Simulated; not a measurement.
# TiPO4 (Cmcm): energies of magnetic orders

Aim: compare the state of TiPO4 (Cmcm) with parallel moments with one other state at the same geometry.

Computed with an electronic-structure code (DFT PBE+U (U_eff = 3 eV on Ti 3d), scalar-relativistic, plane waves, PAW, unless a step's input says otherwise).

### Step 1. The structure to begin with

The structure is orthorhombic, space group Cmcm (No. 63). The conventional cell has a = 5.309 Å, b = 8.035 Å, c = 6.653 Å, α = 90.00°, β = 90.00°, γ = 90.00°. Ti (site symmetry 2/m) is surrounded by 6 O at 1.97 to 2.18 Å. P (site symmetry m2m) has 4 O at 1.53 to 1.57 Å as nearest neighbours. Around O (site symmetry m) lie 1 P at 1.57 Å and 2 Ti at 2.18 Å. O (site symmetry m) is surrounded by 1 P at 1.53 Å and 1 Ti at 1.97 Å.

Structure file:

```
Ti P O
1.0
     2.65441   -4.01769    0.00000
     2.65441    4.01769    0.00000
     0.00000    0.00000    6.65294
Ti P O
2 2 8
Direct
  0.00000 0.00000 0.00000
  0.00000 0.00000 0.50000
  0.65320 0.34680 0.25000
  0.34680 0.65320 0.75000
  0.78531 0.70176 0.25000
  0.21469 0.29824 0.75000
  0.70176 0.78531 0.75000
  0.29824 0.21469 0.25000
  0.76014 0.23986 0.05893
  0.23986 0.76014 0.55893
  0.23986 0.76014 0.94107
  0.76014 0.23986 0.44107
```

An earlier run at PBE+U (U_eff = 3 eV on Ti 3d) left this cell at 11.825 Å³/atom and 0.02 GPa (4×4×4 mesh).

### Step 2. Coarse mesh, to find the state of the open shells

Contents of input.yaml:

```yaml
crystal:
  lattice:
    - [2.6544052812, -4.0176905146, 0.0]
    - [2.6544052812, 4.0176905146, 0.0]
    - [0.0, 0.0, 6.6529362087]
  atoms:
    - { symbol: Ti, position: [0.0, 0.0, 0.0], spin: 1.0 }
    - { symbol: Ti, position: [0.0, 0.0, 0.5], spin: -1.0 }
    - { symbol: P, position: [0.6532023839, 0.3467976161, 0.25] }
    - { symbol: P, position: [0.3467976161, 0.6532023839, 0.75] }
    - { symbol: O, position: [0.7853136592, 0.7017616175, 0.25] }
    - { symbol: O, position: [0.2146863408, 0.2982383825, 0.75] }
    - { symbol: O, position: [0.7017616175, 0.7853136592, 0.75] }
    - { symbol: O, position: [0.2982383825, 0.2146863408, 0.25] }
    - { symbol: O, position: [0.7601392599, 0.2398607401, 0.0589331244] }
    - { symbol: O, position: [0.2398607401, 0.7601392599, 0.5589331244] }
    - { symbol: O, position: [0.2398607401, 0.7601392599, 0.9410668756] }
    - { symbol: O, position: [0.7601392599, 0.2398607401, 0.4410668756] }
basis:
  ecutwfc: 420
  ecutrho_ratio: 4
kpoints:
  mp_grid: { grid: [3, 3, 2] }
hamiltonian:
  xc: pbe
  hubbard: { sites: [{ species: Ti, l: d, u_eff: 3.0 }] }
scf:
  occupations: { method: gaussian, width: 0.05 }
output:
  forces: true
  stress: true
  eigenvalues: true
  populations: true
  hubbard: { sites: [{ species: Ti, l: d }] }
magnetization:
  spin_polarized: true
```

The run is started by

```sh
> dft run input.yaml --threads 8 --pin off --max-ram 22528MiB --backend cpu --events-out ev --progress --plain --runs-dir out
```

Standard output:

```text
Warning: RAYON_NUM_THREADS=8 ignored (pool sized by the plan → 8); use --threads N
Ti: projections on atomic orbitals take those of the free atom [Ne] 3s2 3p6 3d2 4s2, of charge +0.00 (hamiltonian.pseudopotentials.projection_atoms); the dataset's partial waves leave at most 4.1e-7 of an orbital's norm unspanned inside its sphere
P: projections on atomic orbitals take those of the free atom [Ne] 3s2 3p3, of charge +0.00 (hamiltonian.pseudopotentials.projection_atoms); the dataset's partial waves leave at most 1.0e-7 of an orbital's norm unspanned inside its sphere
O: projections on atomic orbitals take those of the free atom [He] 2s2 2p4, of charge +0.00 (hamiltonian.pseudopotentials.projection_atoms); the dataset's partial waves leave at most 1.9e-8 of an orbital's norm unspanned inside its sphere
Engine: dft, x86_64-unknown-linux-gnu
Pseudopotentials: kind: paw
Pseudopotential: Ti, paw, valence charge 12, recommended cutoff 420 eV (normal), Ti.paw
Pseudopotential: P, paw, valence charge 5, recommended cutoff 420 eV (normal), P.paw
Pseudopotential: O, paw, valence charge 6, recommended cutoff 420 eV (normal), O.paw
Functional definition: PBE
  parameter kappa = 0.804
  parameter beta = 0.06672455060314922
  exchange = pbe_x(kappa = kappa, mu = beta*pi^2/3)
  correlation = pbe_c(beta = beta)
Crystal: 12 atoms, lattice volume = 141.902 Å³
Basis set: ecut = 420 eV, 2759 PW (Γ), exchange–correlation on 72×72×90 points (8 copies of the dense FFT grid, shifted against one another)
Bands: 54, of which v1, the nominal top of the filled ones, is band 41 counted from 1 (40 counted from 0)
Symmetry: 4 space group operations
Space group: C2/m (ITA 12), of the structure as read, at distance tolerance 5.2e-5 Å
Magnetic group: BNS 63.463 (UNI 561), of the structure as read, at distance tolerance 5.2e-5 Å
k-points: 8 of 18
Non-local potential: Ti, projectors of the file, l = 0: 3, l = 1: 2, l = 2: 3, l = 3: 1
Non-local potential: P, projectors of the file, l = 0: 2, l = 1: 2, l = 2: 2
Non-local potential: O, projectors of the file, l = 0: 2, l = 1: 2, l = 2: 1
PAW form: soft (Blöchl's): semilocal exchange-correlation on the pseudo side does not see the compensation charge
PAW one-centre angular grid: Ti, 590 points (default); XC on 64 Gauss nodes
PAW one-centre angular grid: P, 110 points (default); XC on 64 Gauss nodes
PAW one-centre angular grid: O, 110 points (default); XC on 64 Gauss nodes
Initial density: superposition of atomic densities (chi_scale 0.1, normalization cell, long waves kept (reshape's long-wave potential 0.03 eV rms))
Starting moments: Σ|m| = 2 μB on 2 of 12 sites
Starting magnetic order: altermagnet, d-wave, planar spin-momentum locking; spin-degenerate planes through Γ normal to [0 0 1], [1 -1 0] of the run's lattice
Initial wavefunctions: pseudopotential atomic-orbital guess
Functional: x = pbe(κ = 0.804, μ = 0.2195149727645171), c = pbe(β = 0.06672455060314922)
SCF iter   1: F=—  HF=-11059.528626 eV  |F-HF|=—  |Δ(HF+E_count)|=         —  Δρ=5.37e-2 (↑5.37e-2 ↓5.37e-2)  dr2=1.81e1  dr2_m=4.26e-1  M=-0.000 μB ∫|m|=2.542 μB  β_m=1.00  ethr=3.10e-3  ⟨swp⟩=7.4  Hψ=3925  notcnv=0  defer=6
preconditioner: auto → Resta (q_TF=auto, 2.490 Å⁻¹)  ε∞=5.4  [insulator: Δε(μ)=0.175 eV  Ē_g=12.094 eV  σ=0.050 eV  W_gap=0.99  n_scr=36 (ndim 8)  ℏωp=25.3 eV  f_vac=0.028  D(μ)=0.36/eV (n_scr^D=0)  ε∞_Penn≈5.4]
spin=Collinear: Resta preconditioning applied to the charge; magnetization (m = ρ↑ − ρ↓) channel mixes plain (no charge-response kernel on spin).
SCF iter   2: F=—  HF=-11057.310407 eV  |F-HF|=—  |Δ(HF+E_count)|=    2.22e0  Δρ=3.15e-2 (↑3.15e-2 ↓3.15e-2)  dr2=6.33e0  dr2_m=3.05e-2  M=0.000 μB ∫|m|=2.450 μB  β_m=1.00  ethr=3.10e-3  ⟨swp⟩=3.0  Hψ=1865  notcnv=0  defer=62
SCF iter   3: F=—  HF=-11056.390814 eV  |F-HF|=—  |Δ(HF+E_count)|=   9.20e-1  Δρ=1.38e-2 (↑1.38e-2 ↓1.38e-2)  dr2=5.25e-1  dr2_m=8.95e-3  M=0.000 μB ∫|m|=2.307 μB  β_m=0.30  ethr=3.10e-3  ⟨swp⟩=4.2  Hψ=1692  notcnv=0  defer=62
SCF iter   4: F=—  HF=-11056.671843 eV  |F-HF|=—  |Δ(HF+E_count)|=   2.81e-1  Δρ=5.70e-3 (↑5.70e-3 ↓5.70e-3)  dr2=1.12e-1  dr2_m=7.04e-3  M=0.000 μB ∫|m|=2.255 μB  β_m=0.30  ethr=6.40e-4  ⟨swp⟩=3.0  Hψ=1237  notcnv=0  defer=72
SCF iter   5: F=—  HF=-11056.836963 eV  |F-HF|=—  |Δ(HF+E_count)|=   1.65e-1  Δρ=2.87e-3 (↑2.87e-3 ↓2.87e-3)  dr2=3.35e-2  dr2_m=4.17e-3  M=0.000 μB ∫|m|=2.231 μB  β_m=0.30  ethr=1.36e-4  ⟨swp⟩=2.8  Hψ=1638  notcnv=0  defer=72
SCF iter   6: F=—  HF=-11056.925479 eV  |F-HF|=—  |Δ(HF+E_count)|=   8.85e-2  Δρ=2.09e-3 (↑2.09e-3 ↓2.09e-3)  dr2=1.21e-2  dr2_m=2.27e-3  M=0.000 μB ∫|m|=2.222 μB  β_m=1.00  ethr=4.08e-5  ⟨swp⟩=2.1  Hψ=1555  notcnv=0  defer=72
SCF iter   7: F=—  HF=-11056.965157 eV  |F-HF|=—  |Δ(HF+E_count)|=   3.97e-2  Δρ=7.35e-4 (↑7.35e-4 ↓7.33e-4)  dr2=1.92e-3  dr2_m=1.72e-4  M=0.000 μB ∫|m|=2.197 μB  β_m=0.30  ethr=1.47e-5  ⟨swp⟩=2.0  Hψ=1342  notcnv=0  defer=72
SCF iter   8: F=—  HF=-11056.987258 eV  |F-HF|=—  |Δ(HF+E_count)|=   2.21e-2  Δρ=5.22e-4 (↑5.22e-4 ↓5.22e-4)  dr2=3.29e-4  dr2_m=2.39e-4  M=0.000 μB ∫|m|=2.186 μB  β_m=0.30  ethr=2.34e-6  ⟨swp⟩=2.0  Hψ=1584  notcnv=0  defer=72
Mixer restart at iter 8: flushing history
spin-set hold released at iteration 8 (site moments contracting): the magnetisation degrees of freedom join the quasi-Newton model from the next iteration; the mixer history was flushed
SCF iter   9: F=—  HF=-11056.998312 eV  |F-HF|=—  |Δ(HF+E_count)|=   1.11e-2  Δρ=5.34e-4 (↑5.34e-4 ↓5.33e-4)  dr2=2.50e-4  dr2_m=2.56e-4  M=0.000 μB ∫|m|=2.178 μB  β_m=0.65  ethr=4.01e-7  ⟨swp⟩=2.1  Hψ=1621  notcnv=0  defer=72
SCF iter  10: F=—  HF=-11057.011927 eV  |F-HF|=—  |Δ(HF+E_count)|=   1.36e-2  Δρ=5.10e-4 (↑5.10e-4 ↓5.08e-4)  dr2=2.91e-4  dr2_m=1.78e-4  M=0.000 μB ∫|m|=2.154 μB  β_m=0.82  ethr=3.04e-7  ⟨swp⟩=2.4  Hψ=1591  notcnv=0  defer=72
SCF iter  11: F=—  HF=-11057.013276 eV  |F-HF|=—  |Δ(HF+E_count)|=   1.35e-3  Δρ=4.46e-4 (↑4.46e-4 ↓4.44e-4)  dr2=3.63e-4  dr2_m=1.05e-4  M=0.000 μB ∫|m|=2.151 μB  β_m=0.91  ethr=3.04e-7  ⟨swp⟩=2.0  Hψ=1664  notcnv=0  defer=72
SCF iter  12: F=—  HF=-11057.015177 eV  |F-HF|=—  |Δ(HF+E_count)|=   1.90e-3  Δρ=2.67e-4 (↑2.67e-4 ↓2.66e-4)  dr2=1.54e-4  dr2_m=4.13e-5  M=0.000 μB ∫|m|=2.149 μB  β_m=0.96  ethr=3.04e-7  ⟨swp⟩=2.2  Hψ=1474  notcnv=0  defer=72
SCF iter  13: F=—  HF=-11057.015839 eV  |F-HF|=—  |Δ(HF+E_count)|=   6.62e-4  Δρ=1.13e-4 (↑1.13e-4 ↓1.12e-4)  dr2=2.51e-5  dr2_m=8.70e-6  M=0.000 μB ∫|m|=2.151 μB  β_m=0.98  ethr=1.88e-7  ⟨swp⟩=2.3  Hψ=1547  notcnv=0  defer=72
SCF iter  14: F=—  HF=-11057.015876 eV  |F-HF|=—  |Δ(HF+E_count)|=   3.69e-5  Δρ=3.03e-5 (↑3.03e-5 ↓3.01e-5)  dr2=2.84e-6  dr2_m=3.21e-7  M=0.000 μB ∫|m|=2.153 μB  β_m=0.95  ethr=3.06e-8  ⟨swp⟩=2.0  Hψ=1509  notcnv=0  defer=72
SCF iter  15: F=—  HF=-11057.015880 eV  |F-HF|=—  |Δ(HF+E_count)|=   3.80e-6  Δρ=1.16e-5 (↑1.16e-5 ↓1.14e-5)  dr2=5.28e-7  dr2_m=3.94e-8  M=0.000 μB ∫|m|=2.153 μB  β_m=0.97  ethr=3.47e-9  ⟨swp⟩=2.1  Hψ=1459  notcnv=0  defer=72
SCF iter  16: F=—  HF=-11057.015880 eV  |F-HF|=—  |Δ(HF+E_count)|=   2.32e-7  Δρ=6.58e-6 (↑6.58e-6 ↓6.50e-6)  dr2=1.86e-7  dr2_m=4.45e-9  M=0.000 μB ∫|m|=2.153 μB  β_m=0.90  ethr=6.44e-10  ⟨swp⟩=2.0  Hψ=1443  notcnv=0  defer=72
SCF iter  17: F=-11057.015880 eV  HF=-11057.015880 eV  |F-HF|=1.75e-8  |Δ(HF+E_count)|=   2.42e-8  Δρ=2.80e-6 (↑2.71e-6 ↓2.80e-6)  dr2=3.28e-8  dr2_m=4.91e-10  M=0.000 μB ∫|m|=2.153 μB  ethr=1.22e-10  ⟨swp⟩=17.4  Hψ=4422  notcnv=0
SCF 1 converged in 17 iterations: F = -11057.015880 eV  dr2 = 3.28e-8
Initial density: read from a saved state, or passed on in memory by an earlier SCF of this step, an earlier step, the calling program or the single point that the run made first
Starting moments: Σ|m| = 2 μB on 2 of 12 sites; this step starts from the density that it was given
Initial wavefunctions: those read from a saved state, or passed on in memory by an earlier step or the calling program
iter 1 solved again at ethr=4.00e-11 eV; its pass at ethr=1.22e-6 eV (dr2=3.28e-8 eV) is discarded
SCF iter   1: F=—  HF=-11057.015880 eV  |F-HF|=—  |Δ(HF+E_count)|=         —  Δρ=2.80e-6 (↑2.71e-6 ↓2.80e-6)  dr2=3.28e-8  dr2_m=4.91e-10  M=0.000 μB ∫|m|=2.153 μB  ethr=4.00e-11  ⟨swp⟩=1.0  Hψ=4078  notcnv=0
preconditioner: auto → Resta (q_TF=auto, 2.490 Å⁻¹)  ε∞=4.8  [insulator: Δε(μ)=2.820 eV  Ē_g=13.040 eV  σ=0.050 eV  W_gap=1.00  n_scr=36 (ndim 8)  ℏωp=25.3 eV  f_vac=0.089  D(μ)=0.00/eV (n_scr^D=0)  ε∞_Penn≈4.8]
spin=Collinear: Resta preconditioning applied to the charge; magnetization (m = ρ↑ − ρ↓) channel mixes plain (no charge-response kernel on spin).
SCF iter   2: F=—  HF=-11057.015880 eV  |F-HF|=—  |Δ(HF+E_count)|=   1.26e-8  Δρ=1.32e-5 (↑1.32e-5 ↓1.22e-5)  dr2=6.44e-7  dr2_m=3.90e-8  M=0.000 μB ∫|m|=2.153 μB  ethr=1.22e-6  ⟨swp⟩=1.0  Hψ=2384  notcnv=0
SCF iter   3: F=-11057.015880 eV  HF=-11057.015880 eV  |F-HF|=9.61e-9  |Δ(HF+E_count)|=   8.03e-9  Δρ=1.56e-6 (↑1.56e-6 ↓1.46e-6)  dr2=1.41e-8  dr2_m=8.42e-10  M=0.000 μB ∫|m|=2.153 μB  ethr=1.22e-10  ⟨swp⟩=1.0  Hψ=1792  notcnv=0
an SCF along what the orbitals of the run's state read of its open shells (or to have them read: on a GPU, or by another smearing), with the run's symmetry operations kept, reached no lower state that the run goes on to. This is no proof of a minimum
Symmetry: 2 space group operations
k-points: 10 of 18
iter 1 solved again at ethr=4.00e-11 eV; its pass at ethr=1.22e-6 eV (dr2=3.28e-8 eV) is discarded
SCF iter   1: F=—  HF=-11057.015880 eV  |F-HF|=—  |Δ(HF+E_count)|=         —  Δρ=2.80e-6 (↑2.71e-6 ↓2.80e-6)  dr2=3.28e-8  dr2_m=4.91e-10  M=0.000 μB ∫|m|=2.153 μB  ethr=4.00e-11  ⟨swp⟩=1.0  Hψ=5163  notcnv=0
spin=Collinear: Resta preconditioning applied to the charge; magnetization (m = ρ↑ − ρ↓) channel mixes plain (no charge-response kernel on spin).
SCF iter   2: F=—  HF=-11057.015882 eV  |F-HF|=—  |Δ(HF+E_count)|=   1.69e-6  Δρ=4.12e-5 (↑4.12e-5 ↓4.12e-5)  dr2=8.34e-6  dr2_m=1.57e-7  M=0.000 μB ∫|m|=2.153 μB  ethr=1.22e-6  ⟨swp⟩=1.0  Hψ=2980  notcnv=0
SCF iter   3: F=—  HF=-11057.015880 eV  |F-HF|=—  |Δ(HF+E_count)|=   1.79e-6  Δρ=5.49e-6 (↑5.49e-6 ↓5.47e-6)  dr2=8.50e-8  dr2_m=9.13e-9  M=0.000 μB ∫|m|=2.153 μB  ethr=1.22e-10  ⟨swp⟩=2.0  Hψ=3080  notcnv=0
SCF iter   4: F=-11057.015880 eV  HF=-11057.015880 eV  |F-HF|=1.15e-10  |Δ(HF+E_count)|=   1.03e-7  Δρ=1.98e-7 (↑1.98e-7 ↓1.92e-7)  dr2=1.94e-10  dr2_m=4.80e-12  M=0.000 μB ∫|m|=2.153 μB  ethr=1.22e-10  ⟨swp⟩=1.0  Hψ=2240  notcnv=0
an SCF along what the orbitals of the run's state read of its open shells (or to have them read: on a GPU, or by another smearing), with 2 of the crystal's symmetry operations given up (10 k-points in place of 8), reached no lower state that the run goes on to. This is no proof of a minimum
SCF converged after 17 iterations
Magnetization: 0.0000 μB (41.0000 up, 41.0000 down)
Absolute magnetization: 2.1285 μB (∫|ρ↑−ρ↓|, with the PAW one-centre terms)
Spin contamination: 0.9938 ħ² per cell (⟨S²⟩ above its minimum at these occupations)
Per-site moments (μB) at R_I (Å): [(0.7019576752547004, 0.8113246822070527), (-0.7019572320627452, 0.8113246822070527), (9.375157221350471e-9, 0.632914884957145), (9.375157218155582e-9, 0.632914884957145), (-3.278362397864229e-8, 0.6487191013189254), (-3.2783624025497264e-8, 0.6487191013189252), (-3.2783624042223597e-8, 0.6487191013189254), (-3.278362405142654e-8, 0.6487191013189252), (-0.00823887170493873, 0.632914884957145), (0.008238850434119994, 0.6329148849571452), (-0.008238871704938725, 0.632914884957145), (0.008238850434119961, 0.6329148849571451)]
Free energy (F): -11057.015880 eV
Harris-Foulkes:  -11057.015880 eV  (|F-HF|=1.75e-8)
Internal energy: -11057.015880 eV  (E = F + TS)
E sigma→0 (E₀):  -11057.015880 eV
Fermi energy:    7.973323 eV
--- Per-component energies (eV) ---
  E_band       = -603.965525
  E_kinetic    = 2112.316340
  E_local      = -5623.082096  (includes V_loc(G=0)·N_el)
  E_nonlocal   = 458.354649
  E_hartree    = 2107.613181
  E_xc         = -912.839337
  E_vxc        = -1124.498774  (∫ρ·V_xc dr)
  E_hubbard    = 3.030432  (on-site DFT+U / exact-exchange correction)
  E_vhub       = -0.464545  (the Hubbard potential's part of the band-sum identity)
  E_paw        = -4499.371693  (= ΣΔE_a)
  E_vpaw       = -641.836610  (= ΣTr[D̂ρ^β])
  E_aug_tail   = 0.020370  (compensation charges beyond the density's cutoff)
  E_ewald      = -4703.057726
  E_smearing   = -0.000000  (= −TS)
  E_closure    = 0.000000  (closes the sum)
  Σ components = -11057.015880   (vs F -11057.015880, Δ=0.00e0)
--- Forces (eV/Å), atoms counted from 1 ---
  atom   1  Ti     0.00000000     0.00000000     0.00000000
  atom   2  Ti     0.00000000     0.00000000     0.00000000
  atom   3  P      0.00000000    -0.01597153     0.00000736
  atom   4  P      0.00000000     0.01597153    -0.00000736
  atom   5  O     -0.03582683    -0.00420374    -0.00000050
  atom   6  O      0.03582683     0.00420374     0.00000050
  atom   7  O     -0.03582683     0.00420374     0.00000050
  atom   8  O      0.03582683    -0.00420374    -0.00000050
  atom   9  O      0.00000000     0.01259646    -0.00976307
  atom  10  O      0.00000000    -0.01260763    -0.00974620
  atom  11  O      0.00000000    -0.01259646     0.00976307
  atom  12  O      0.00000000     0.01260763     0.00974620
  max |Σ_I F_I| component: 6.94e-18 eV/Å
--- Stress (GPa, compression-positive) ---
        0.310948       0.000000       0.000000
        0.000000       0.075723       0.000040
        0.000000       0.000039      -0.663504
  P = ⅓ Tr σ = -0.0923 GPa (-0.923 kbar)
--- Band table (eV; the first three rows and the last of 16) ---
  k-point 0 ↑: bands = ["-50.9529", "-50.0804", "-27.3995", "-27.1257", "-27.0927", "-27.0616", "-25.9144", "-25.8885", "-14.8584", "-14.4401", "-12.3089", "-12.1940", "-12.1380", "-12.0909", "-11.9382", "-11.7612", "-2.9250", "-2.0672", "-0.0736", "-0.0581", "0.0656", "0.2614", "0.4958", "0.6964", "1.9339", "2.0852", "2.3901", "2.6841", "2.8593", "2.9809", "3.0613", "3.8099", "3.8628", "4.0684", "4.2217", "4.5701", "4.6136", "5.3311", "5.3725", "5.5070", "6.2698", "9.5781", "9.6653", "10.0967", "10.2512", "10.4351", "11.1663", "11.2045", "11.2396", "11.6003", "12.1104", "14.3254", "14.4983", "15.4863"]
  k-point 1 ↑: bands = ["-50.9537", "-50.0799", "-27.3993", "-27.1248", "-27.0897", "-27.0613", "-25.9190", "-25.8886", "-14.6671", "-14.6646", "-12.1671", "-12.1631", "-12.1225", "-12.1164", "-11.9202", "-11.9090", "-2.5481", "-2.4995", "0.1284", "0.1538", "0.1716", "0.2448", "0.2580", "0.2631", "2.2873", "2.2973", "2.3574", "2.4125", "2.9612", "3.0565", "3.6001", "3.6375", "3.6607", "3.6654", "4.4806", "4.5095", "4.6812", "4.6856", "5.5065", "5.5163", "6.3440", "9.5893", "9.6724", "10.0995", "10.2355", "10.8325", "11.0070", "11.1670", "11.3789", "11.4492", "12.8942", "12.9635", "14.9862", "14.9996"]
  k-point 2 ↑: bands = ["-50.9528", "-50.0805", "-27.4008", "-27.1270", "-27.0923", "-27.0622", "-25.9139", "-25.8893", "-14.6629", "-14.4676", "-12.4118", "-12.2254", "-12.1900", "-12.0743", "-11.9630", "-11.8766", "-2.3191", "-1.9331", "-0.3040", "-0.1055", "0.1169", "0.3872", "0.4019", "0.9425", "1.9298", "2.2790", "2.3326", "2.6055", "2.8525", "3.0112", "3.2279", "3.4884", "3.5523", "3.8401", "4.1197", "4.5649", "4.7831", "4.9268", "5.0638", "5.0846", "6.4371", "9.5407", "9.6204", "10.1281", "10.1705", "10.7397", "10.8513", "11.1757", "11.5134", "11.6783", "12.9857", "14.6525", "15.0599", "15.1002"]
  k-point 7 ↓: bands = ["-50.9536", "-50.0800", "-27.4019", "-27.1276", "-27.0892", "-27.0618", "-25.9183", "-25.8893", "-14.5486", "-14.5465", "-12.2231", "-12.2173", "-12.1863", "-12.1821", "-11.9870", "-11.9830", "-2.3858", "-2.3472", "-0.2116", "-0.1983", "0.6197", "0.6471", "0.6516", "0.6519", "2.1972", "2.2202", "2.2594", "2.2740", "2.5347", "2.6460", "3.4645", "3.4691", "3.7607", "3.7711", "4.7325", "4.7774", "4.9166", "4.9211", "5.0232", "5.0359", "6.2826", "9.4294", "9.6257", "9.9636", "10.1545", "10.7343", "10.9454", "11.2161", "11.3056", "11.4958", "14.1179", "14.1747", "15.2975", "15.3049"]
Occupation matrices written to <dir>
--- Löwdin populations: 12 sites ---
  site symbol       q [e]    m [muB]
     0     Ti     10.5486     1.0079
     1     Ti     10.5486    -1.0079
     2      P      2.8402     0.0000
     3      P      2.8402     0.0000
     4      O      6.8003    -0.0000
     5      O      6.8003    -0.0000
     6      O      6.8003    -0.0000
     7      O      6.8003    -0.0000
     8      O      6.7805    -0.0119
     9      O      6.7805     0.0119
    10      O      6.7805    -0.0119
    11      O      6.7805     0.0119
  spilling = 0.010966 (of n_electrons = 82.000000)
--- Occupation matrices: 2 shells (run DFT+U table (all-electron-ortho-atomic); ε = 3.27e-3) ---
  Ti0 d_3D: site group C2h (2/m)
  Ti0 d_3D up     Tr n = 1.5880  λ = 0.095 0.110 0.163 0.232 0.988  [yz 0.77 Ag(1.00) | xy 0.89 Bg(1.00) | xz 0.89 Bg(1.00) | x2-y2 0.55 Ag(1.00) | z2 0.73 Ag(1.00)]
  Ti0 d_3D dn     Tr n = 0.5872  λ = 0.038 0.085 0.095 0.153 0.215  [z2 0.75 Ag(1.00) | yz 0.77 Ag(1.00) | xy 0.92 Bg(1.00) | xz 0.92 Bg(1.00) | x2-y2 0.57 Ag(1.00)]
  Ti1 d_3D: site group C2h (2/m)
  Ti1 d_3D up     Tr n = 0.5872  λ = 0.038 0.085 0.095 0.153 0.215  [z2 0.75 Ag(1.00) | yz 0.77 Ag(1.00) | xy 0.92 Bg(1.00) | xz 0.92 Bg(1.00) | x2-y2 0.57 Ag(1.00)]
  Ti1 d_3D dn     Tr n = 1.5880  λ = 0.095 0.110 0.163 0.232 0.988  [yz 0.77 Ag(1.00) | xy 0.89 Bg(1.00) | xz 0.89 Bg(1.00) | x2-y2 0.55 Ag(1.00) | z2 0.73 Ag(1.00)]
  Tr n, λ and their labels are of the run-group-symmetrised matrices; stabiliser: 8 of 16 elements of G0×{1,Θ} (closed), max defect 1.1e-5 at τ = 6.9e-4
```

It took 24 s on 8 threads of Intel Xeon at 2.70GHz, shared host; peak memory 1 GiB.

Read off: volume 11.825 Å³/atom, pressure -0.09 GPa, gap on the mesh 2.82 eV, moments in the atoms' spheres Ti 0.70, -0.70 μB.

(Part 1 of 3 ends here.)
